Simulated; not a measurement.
# KRbMnF6: one candidate structure

Aim: relax KRbMnF6 from this start, structure listed in a database for this formula (F-43m, No. 216), and see where it ends.

Computed with an electronic-structure code (DFT PBE, scalar-relativistic, plane waves, PAW, unless a step's input says otherwise).

## 1. Starting point

Symmetry: F-43m, No. 216, cubic system. Conventional cell: a = 8.544 Å, b = 8.544 Å, c = 8.544 Å, α = 90.00°, β = 90.00°, γ = 90.00°. Around K (site symmetry -43m) lie 12 F at 3.03 Å. Around Rb (site symmetry -43m) lie 12 F at 3.03 Å. Mn (site symmetry -43m) is surrounded by 6 F at 1.85 Å. Around F (site symmetry 2mm) lie 1 Mn at 1.85 Å.

Structure file:

```
K Rb Mn F
1.0
     0.00000    4.27204    4.27204
     4.27204    0.00000    4.27204
     4.27204    4.27204    0.00000
K Rb Mn F
1 1 1 6
Direct
  0.75000 0.75000 0.75000
  0.25000 0.25000 0.25000
  0.00000 0.00000 0.00000
  0.21646 0.78354 0.21646
  0.21646 0.21646 0.78354
  0.78354 0.21646 0.21646
  0.78354 0.21646 0.78354
  0.78354 0.78354 0.21646
  0.21646 0.78354 0.78354
```

## 2. Quick check of gap, pressure and forces

input.yaml reads:

```yaml
crystal:
  lattice:
    - [0.0, 4.272036, 4.272036]
    - [4.272036, 0.0, 4.272036]
    - [4.272036, 4.272036, 0.0]
  atoms:
    - { symbol: K, position: [0.75, 0.75, 0.75] }
    - { symbol: Rb, position: [0.25, 0.25, 0.25] }
    - { symbol: Mn, position: [0.0, 0.0, 0.0], spin: 4.0 }
    - { symbol: F, position: [0.216463, 0.783537, 0.216463] }
    - { symbol: F, position: [0.216463, 0.216463, 0.783537] }
    - { symbol: F, position: [0.783537, 0.216463, 0.216463] }
    - { symbol: F, position: [0.783537, 0.216463, 0.783537] }
    - { symbol: F, position: [0.783537, 0.783537, 0.216463] }
    - { symbol: F, position: [0.216463, 0.783537, 0.783537] }
basis:
  ecutwfc: 420
kpoints:
  mp_grid: { grid: [4, 4, 4] }
hamiltonian:
  xc: pbe
scf:
  occupations: { method: gaussian, width: 0.1 }
  lower_state_search: "off"
output:
  forces: true
  stress: true
  eigenvalues: true
  populations: true
magnetization:
  spin_polarized: true
```

On the command line:

```sh
$ dft run input.yaml --threads 1 --pin off --max-ram 2560MiB --backend cpu --events-out ev --progress --plain --runs-dir out
```

The log of the run:

```text
Warning: RAYON_NUM_THREADS=1 ignored (pool sized by the plan → 1); use --threads N
Engine: dft, x86_64-unknown-linux-gnu
Pseudopotentials: kind: paw
Pseudopotential: K, paw, valence charge 9, recommended cutoff 420 eV (normal), K.paw
Pseudopotential: Rb, paw, valence charge 9, recommended cutoff 420 eV (normal), Rb.paw
Pseudopotential: Mn, paw, valence charge 15, recommended cutoff 420 eV (normal), Mn.paw
Pseudopotential: F, paw, valence charge 7, recommended cutoff 420 eV (normal), F.paw
Functional definition: PBE
  parameter kappa = 0.804
  parameter beta = 0.06672455060314922
  exchange = pbe_x(kappa = kappa, mu = beta*pi^2/3)
  correlation = pbe_c(beta = beta)
Crystal: 9 atoms, lattice volume = 155.932 Å³
Basis set: ecut = 420 eV, 3071 PW (Γ), exchange–correlation on 90×90×90 points (8 copies of the dense FFT grid, shifted against one another)
Bands: 49, of which v1, the nominal top of the filled ones, is band 38 counted from 1 (37 counted from 0)
Symmetry: 24 space group operations
Space group: F-43m (ITA 216), of the structure as read, at distance tolerance 5.4e-5 Å
Magnetic group: BNS 216.74 (UNI 1576), of the structure as read, at distance tolerance 5.4e-5 Å
k-points: 8 of 64 (time reversal used)
Non-local potential: K, projectors of the file, l = 0: 3, l = 1: 2, l = 2: 2
Non-local potential: Rb, projectors of the file, l = 0: 3, l = 1: 2, l = 2: 2
Non-local potential: Mn, projectors of the file, l = 0: 3, l = 1: 2, l = 2: 3, l = 3: 1
Non-local potential: F, projectors of the file, l = 0: 2, l = 1: 2, l = 2: 1
PAW form: soft (Blöchl's): semilocal exchange-correlation on the pseudo side does not see the compensation charge
PAW one-centre angular grid: K, 110 points (default); XC on 64 Gauss nodes
PAW one-centre angular grid: Rb, 110 points (default); XC on 64 Gauss nodes
PAW one-centre angular grid: Mn, 590 points (default); XC on 64 Gauss nodes
PAW one-centre angular grid: F, 110 points (default); XC on 64 Gauss nodes
Initial density: superposition of atomic densities (chi_scale 0.1, normalization cell, long waves kept (reshape's long-wave potential 0.01 eV rms))
Starting moments: Σ|m| = 4 μB on 1 of 9 sites
Initial wavefunctions: pseudopotential atomic-orbital guess
Functional: x = pbe(κ = 0.804, μ = 0.2195149727645171), c = pbe(β = 0.06672455060314922)
SCF iter   1: F=—  HF=-13582.901352 eV  |F-HF|=—  |Δ(HF+E_count)|=         —  Δρ=2.85e-1 (↑1.30e-1 ↓2.85e-1)  dr2=2.56e2  dr2_m=1.34e1  M=0.208 μB ∫|m|=0.773 μB  β_m=0.30  ethr=3.10e-3  ⟨swp⟩=7.7  Hψ=3483  notcnv=0  defer=15
preconditioner: auto → Kerker (q_TF=auto, 2.415 Å⁻¹)  [metal: Δε(μ)=0.008 eV  Ē_g=13.465 eV  σ=0.100 eV  W_gap=0.04  n_scr=26 (ndim 8)  ℏωp=23.6 eV  f_vac=0.094  D(μ)=21.94/eV (n_scr^D=330)]
spin=Collinear: Kerker preconditioning applied to the charge; magnetization (m = ρ↑ − ρ↓) channel mixes plain (no charge-response kernel on spin).
SCF iter   2: F=—  HF=-13568.935132 eV  |F-HF|=—  |Δ(HF+E_count)|=    1.40e1  Δρ=1.05e-1 (↑1.05e-1 ↓5.63e-2)  dr2=2.94e1  dr2_m=1.32e0  M=3.000 μB ∫|m|=3.196 μB  β_m=0.30  ethr=3.10e-3  ⟨swp⟩=4.9  Hψ=2588  notcnv=0  defer=44
preconditioner: auto → Resta (q_TF=auto, 2.415 Å⁻¹)  ε∞=3.9  [insulator: Δε(μ)=1.706 eV  Ē_g=12.574 eV  σ=0.100 eV  W_gap=1.00  n_scr=26 (ndim 8)  ℏωp=21.2 eV  f_vac=0.072  D(μ)=0.00/eV (n_scr^D=0)  ε∞_Penn≈3.9]
spin=Collinear: Resta preconditioning applied to the charge; magnetization (m = ρ↑ − ρ↓) channel mixes plain (no charge-response kernel on spin).
SCF iter   3: F=—  HF=-13563.591932 eV  |F-HF|=—  |Δ(HF+E_count)|=    5.34e0  Δρ=5.77e-2 (↑5.77e-2 ↓2.69e-2)  dr2=8.78e0  dr2_m=5.74e-1  M=3.000 μB ∫|m|=3.326 μB  β_m=0.30  ethr=3.10e-3  ⟨swp⟩=3.9  Hψ=1808  notcnv=0  defer=75
Mixer restart at iter 3: flushing history
spin-set hold released at iteration 3 (the charge has settled, or the pull on large starting moments outlasts its swing): the magnetisation degrees of freedom join the quasi-Newton model from the next iteration; the mixer history was flushed
SCF iter   4: F=—  HF=-13562.244111 eV  |F-HF|=—  |Δ(HF+E_count)|=    1.35e0  Δρ=1.90e-2 (↑1.90e-2 ↓1.57e-2)  dr2=1.65e0  dr2_m=1.78e-1  M=3.000 μB ∫|m|=3.402 μB  β_m=0.34  ethr=3.10e-3  ⟨swp⟩=3.5  Hψ=1717  notcnv=0  defer=85
SCF iter   5: F=—  HF=-13562.069522 eV  |F-HF|=—  |Δ(HF+E_count)|=   1.75e-1  Δρ=1.54e-2 (↑1.54e-2 ↓8.85e-3)  dr2=8.55e-1  dr2_m=8.69e-2  M=3.000 μB ∫|m|=3.353 μB  β_m=0.60  ethr=2.21e-3  ⟨swp⟩=2.4  Hψ=986  notcnv=0  defer=85
SCF iter   6: F=—  HF=-13561.941627 eV  |F-HF|=—  |Δ(HF+E_count)|=   1.28e-1  Δρ=4.14e-3 (↑2.84e-3 ↓4.14e-3)  dr2=6.96e-2  dr2_m=6.68e-3  M=3.000 μB ∫|m|=3.272 μB  β_m=0.71  ethr=1.14e-3  ⟨swp⟩=3.6  Hψ=1442  notcnv=0  defer=85
SCF iter   7: F=—  HF=-13561.932627 eV  |F-HF|=—  |Δ(HF+E_count)|=   9.00e-3  Δρ=1.46e-3 (↑1.46e-3 ↓9.79e-4)  dr2=9.15e-3  dr2_m=5.96e-4  M=3.000 μB ∫|m|=3.242 μB  β_m=0.81  ethr=9.28e-5  ⟨swp⟩=2.6  Hψ=1445  notcnv=0  defer=85
SCF iter   8: F=—  HF=-13561.935594 eV  |F-HF|=—  |Δ(HF+E_count)|=   2.97e-3  Δρ=8.66e-4 (↑7.44e-4 ↓8.66e-4)  dr2=4.36e-3  dr2_m=1.73e-5  M=3.000 μB ∫|m|=3.236 μB  β_m=0.91  ethr=1.22e-5  ⟨swp⟩=2.5  Hψ=1291  notcnv=0  defer=85
SCF iter   9: F=—  HF=-13561.935715 eV  |F-HF|=—  |Δ(HF+E_count)|=   1.21e-4  Δρ=2.31e-4 (↑9.36e-5 ↓2.31e-4)  dr2=1.92e-4  dr2_m=1.04e-5  M=3.000 μB ∫|m|=3.234 μB  β_m=0.95  ethr=5.81e-6  ⟨swp⟩=2.1  Hψ=902  notcnv=0  defer=85
SCF iter  10: F=—  HF=-13561.935759 eV  |F-HF|=—  |Δ(HF+E_count)|=   4.38e-5  Δρ=4.02e-5 (↑4.02e-5 ↓3.89e-5)  dr2=1.25e-5  dr2_m=1.45e-7  M=3.000 μB ∫|m|=3.235 μB  β_m=0.96  ethr=2.56e-7  ⟨swp⟩=2.0  Hψ=881  notcnv=0  defer=85
SCF iter  11: F=—  HF=-13561.935792 eV  |F-HF|=—  |Δ(HF+E_count)|=   3.35e-5  Δρ=1.03e-5 (↑1.03e-5 ↓6.09e-6)  dr2=3.91e-7  dr2_m=2.43e-8  M=3.000 μB ∫|m|=3.235 μB  β_m=0.98  ethr=1.67e-8  ⟨swp⟩=2.4  Hψ=1229  notcnv=0  defer=85
SCF iter  12: F=—  HF=-13561.935792 eV  |F-HF|=—  |Δ(HF+E_count)|=   2.76e-7  Δρ=7.64e-6 (↑7.64e-6 ↓6.73e-6)  dr2=3.03e-7  dr2_m=1.27e-9  M=3.000 μB ∫|m|=3.235 μB  β_m=0.91  ethr=1.33e-10  ⟨swp⟩=13.2  Hψ=4235  notcnv=0
SCF iter  13: F=-13561.935792 eV  HF=-13561.935792 eV  |F-HF|=1.73e-9  |Δ(HF+E_count)|=   2.54e-8  Δρ=6.75e-7 (↑6.75e-7 ↓5.03e-7)  dr2=1.88e-9  dr2_m=3.86e-11  M=3.000 μB ∫|m|=3.235 μB  ethr=1.33e-10  ⟨swp⟩=2.4  Hψ=2299  notcnv=0
SCF 1 converged in 13 iterations: F = -13561.935792 eV  dr2 = 1.88e-9
SCF converged after 13 iterations
Magnetization: 3.0000 μB (39.0000 up, 36.0000 down)
Absolute magnetization: 3.2518 μB (∫|ρ↑−ρ↓|, with the PAW one-centre terms)
Spin contamination: 0.0280 ħ² per cell (⟨S²⟩ above its minimum at these occupations)
Per-site moments (μB) at R_I (Å): [(0.0011926009122329455, 1.2516675057017277), (0.0016059190302003853, 1.2516675057017277), (2.4139264563282676, 0.7629086261510997), (0.0310616421419272, 0.7629086261511), (0.031061642141927467, 0.7629086261511), (0.031061642141927286, 0.7629086261511), (0.03106164214192745, 0.7629086261510997), (0.0310616421419272, 0.7629086261510997), (0.031061642141927432, 0.7629086261510997)]
Free energy (F): -13561.935792 eV
Harris-Foulkes:  -13561.935792 eV  (|F-HF|=1.73e-9)
Internal energy: -13561.935792 eV  (E = F + TS)
E sigma→0 (E₀):  -13561.935792 eV
Fermi energy:    2.769353 eV
--- Per-component energies (eV) ---
  E_band       = -884.395511
  E_kinetic    = 1979.260876
  E_local      = -8983.631709  (includes V_loc(G=0)·N_el)
  E_nonlocal   = 861.110891
  E_hartree    = 3532.696932
  E_xc         = -857.798115
  E_vxc        = -1060.165261  (∫ρ·V_xc dr)
  E_paw        = -5894.806392  (= ΣΔE_a)
  E_vpaw       = -746.377919  (= ΣTr[D̂ρ^β])
  E_aug_tail   = 0.012437  (compensation charges beyond the density's cutoff)
  E_ewald      = -4198.780713
  E_smearing   = -0.000000  (= −TS)
  E_closure    = -0.000000  (closes the sum)
  Σ components = -13561.935792   (vs F -13561.935792, Δ=0.00e0)
--- Forces (eV/Å), atoms counted from 1 ---
  atom   1  K      0.00000000    -0.00000000     0.00000000
  atom   2  Rb    -0.00000000     0.00000000     0.00000000
  atom   3  Mn     0.00000000    -0.00000000    -0.00000000
  atom   4  F      0.00000000    -0.41560686    -0.00000000
  atom   5  F      0.00000000     0.00000000    -0.41560686
  atom   6  F     -0.41560686    -0.00000000     0.00000000
  atom   7  F     -0.00000000     0.41560686     0.00000000
  atom   8  F     -0.00000000     0.00000000     0.41560686
  atom   9  F      0.41560686     0.00000000     0.00000000
  max |Σ_I F_I| component: 1.67e-16 eV/Å
--- Stress (GPa, compression-positive) ---
       -1.359927      -0.000000      -0.000000
       -0.000000      -1.359927       0.000000
       -0.000000       0.000000      -1.359927
  P = ⅓ Tr σ = -1.3599 GPa (-13.599 kbar)
--- Band table (eV; the first three rows and the last of 16) ---
  k-point 0 ↑: bands = ["-79.4553", "-48.1271", "-48.1271", "-48.1271", "-25.4400", "-21.6556", "-19.8411", "-19.3005", "-19.3005", "-19.2852", "-19.2852", "-19.2852", "-8.9487", "-8.9487", "-8.9487", "-5.9035", "-5.9035", "-5.9035", "-2.7685", "-2.7685", "-2.7428", "-2.3910", "-2.3910", "-2.3910", "-1.5637", "-1.5637", "-1.5637", "-0.2878", "-0.2878", "-0.2878", "-0.0611", "-0.0611", "-0.0611", "0.3035", "0.3035", "0.3035", "1.3540", "1.3540", "1.3540", "4.3701", "4.3701", "7.8762", "10.5726", "10.5726", "11.2032", "11.2032", "11.2032", "13.0577", "13.0577"]
  k-point 1 ↑: bands = ["-79.4553", "-48.1271", "-48.1271", "-48.1271", "-25.4393", "-21.6482", "-19.8452", "-19.3082", "-19.3082", "-19.2985", "-19.2783", "-19.2783", "-8.9414", "-8.9414", "-8.9240", "-5.8767", "-5.8767", "-5.8107", "-2.8034", "-2.8034", "-2.6578", "-2.4608", "-2.4011", "-2.4011", "-1.6615", "-1.4942", "-1.4942", "-0.3527", "-0.3527", "-0.2776", "-0.2551", "-0.0845", "-0.0845", "0.2459", "0.2459", "0.2675", "1.3405", "1.3747", "1.3747", "4.3290", "4.3290", "8.5024", "10.9135", "10.9135", "11.0252", "11.5591", "11.5591", "12.7613", "12.9277"]
  k-point 2 ↑: bands = ["-79.4553", "-48.1271", "-48.1271", "-48.1271", "-25.4387", "-21.6407", "-19.8494", "-19.3134", "-19.3134", "-19.3118", "-19.2740", "-19.2740", "-8.9341", "-8.9341", "-8.8991", "-5.8492", "-5.8492", "-5.7107", "-2.8347", "-2.8347", "-2.6452", "-2.4507", "-2.4148", "-2.4148", "-1.7606", "-1.4233", "-1.4233", "-0.4965", "-0.4148", "-0.4148", "-0.2172", "-0.1060", "-0.1060", "0.1842", "0.1842", "0.2265", "1.3249", "1.3929", "1.3929", "4.2893", "4.2893", "9.8612", "9.9650", "11.5866", "11.5866", "11.7878", "11.7878", "12.4952", "12.5130"]
  k-point 7 ↓: bands = ["-76.2930", "-45.0532", "-45.0531", "-45.0531", "-25.4371", "-21.6337", "-19.7844", "-19.2772", "-19.2457", "-19.2223", "-19.2138", "-19.2133", "-8.9198", "-8.9137", "-8.9052", "-5.7905", "-5.7670", "-5.7296", "-2.4982", "-2.4183", "-2.3285", "-1.8063", "-1.8051", "-1.6284", "-1.4815", "-1.4569", "-1.4556", "-0.3396", "-0.2704", "-0.2434", "-0.2411", "-0.2242", "-0.1423", "0.2196", "0.3216", "0.3342", "4.1962", "4.1999", "4.2543", "5.4631", "5.6156", "10.5106", "10.8431", "10.8552", "11.4454", "11.7359", "11.7820", "12.5617", "12.8065"]
--- Löwdin populations: 9 sites ---
  site symbol       q [e]    m [muB]
     0      K      8.1667     0.0040
     1     Rb      8.1323     0.0033
     2     Mn     13.4086     2.6807
     3      F      7.5106     0.0467
     4      F      7.5106     0.0467
     5      F      7.5106     0.0467
     6      F      7.5106     0.0467
     7      F      7.5106     0.0467
     8      F      7.5106     0.0467
  spilling = 0.003052 (of n_electrons = 75.000000)
```

Wall time 14 s (1 thread of Oxide Virtual Turin-like (Zen 5), shared host); peak memory 0.49 GiB.

Per atom:

```csv
atom,moment in the atom's sphere (μB),Löwdin electrons
K1,0.00,8.17
Rb2,0.00,8.13
Mn3,2.41,13.41
F4,0.03,7.51
F5,0.03,7.51
F6,0.03,7.51
F7,0.03,7.51
F8,0.03,7.51
F9,0.03,7.51
```

The Löwdin counts miss 0.23 of the 75 electrons, which the atomic orbitals do not span, so they are no charges.

From the probe: pressure -1.4 GPa, largest force 0.42 eV/Å, gap on this mesh 2.65 eV. Stress or forces are large, so a loose relaxation on a coarse mesh comes first.

(Part 1 of 3 ends here.)
